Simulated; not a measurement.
## SrMg: convergence with ecutfock ratio

Input of the first run (ecutfock ratio 1); the others differ in this setting and in those tied to it:

The input input.yaml:

```yaml
crystal:
  lattice:
    - [4.0701833573, 0.0, 0.0]
    - [-2.0350916787, 3.5248821855, 0.0]
    - [0.0, 0.0, 11.109896]
  atoms:
    - { symbol: Sr, position: [0.3333333333, 0.6666666667, 0.838632] }
    - { symbol: Sr, position: [0.6666666667, 0.3333333333, 0.161368] }
    - { symbol: Mg, position: [0.6666666667, 0.3333333333, 0.591502] }
    - { symbol: Mg, position: [0.3333333333, 0.6666666667, 0.408498] }
hamiltonian:
  xc: hse06
  pseudopotentials: { kind: paw }
kpoints:
  mp_grid: { grid: [4, 4, 2] }
scf:
  occupations: { method: fermi_dirac, width: 0.1 }
  exx: { ecutfock_ratio: 1 }
output:
  forces: true
  stress: true
  eigenvalues: true
```

Potentials or basis: built-in PAW.

Command:

```console
$ dft run input.yaml --threads 2 --pin off --max-ram 5632MiB --backend cpu --events-out ev --progress --plain --runs-dir out
```

The cell comes from a database or a generator and needn't be the stable form of this composition.

Hardware: 2 threads of Arm Neoverse V1, with other jobs on the host.

**Question.** The values tried are 1, 2, 3, 4, loosest first. From which on does the energy stay within 1 meV/atom of the tightest run that finished?

**Answer.** From 2 on.

| ecutfock ratio | energy less the tightest run, at zero smearing (meV/atom) | SCF cycles | CPU time (s) | peak memory (GiB) |
| --- | --- | --- | --- | --- |
| 1 | 18.14 | 26 | 49 | 1.2 |
| 2 | 0.07 | 26 | 58 | 1.3 |
| 3 | 0.00 | 26 | 61 | 1.4 |
| 4 | 0.00 | 26 | 61 | 1.4 |

The tightest run that finished is the yardstick and may itself not be fully converged.

Caveat, for the tightest run too: the k mesh is coarse (spacing up to 0.45 Å⁻¹), so the values aren't converged, least of all with exact exchange.
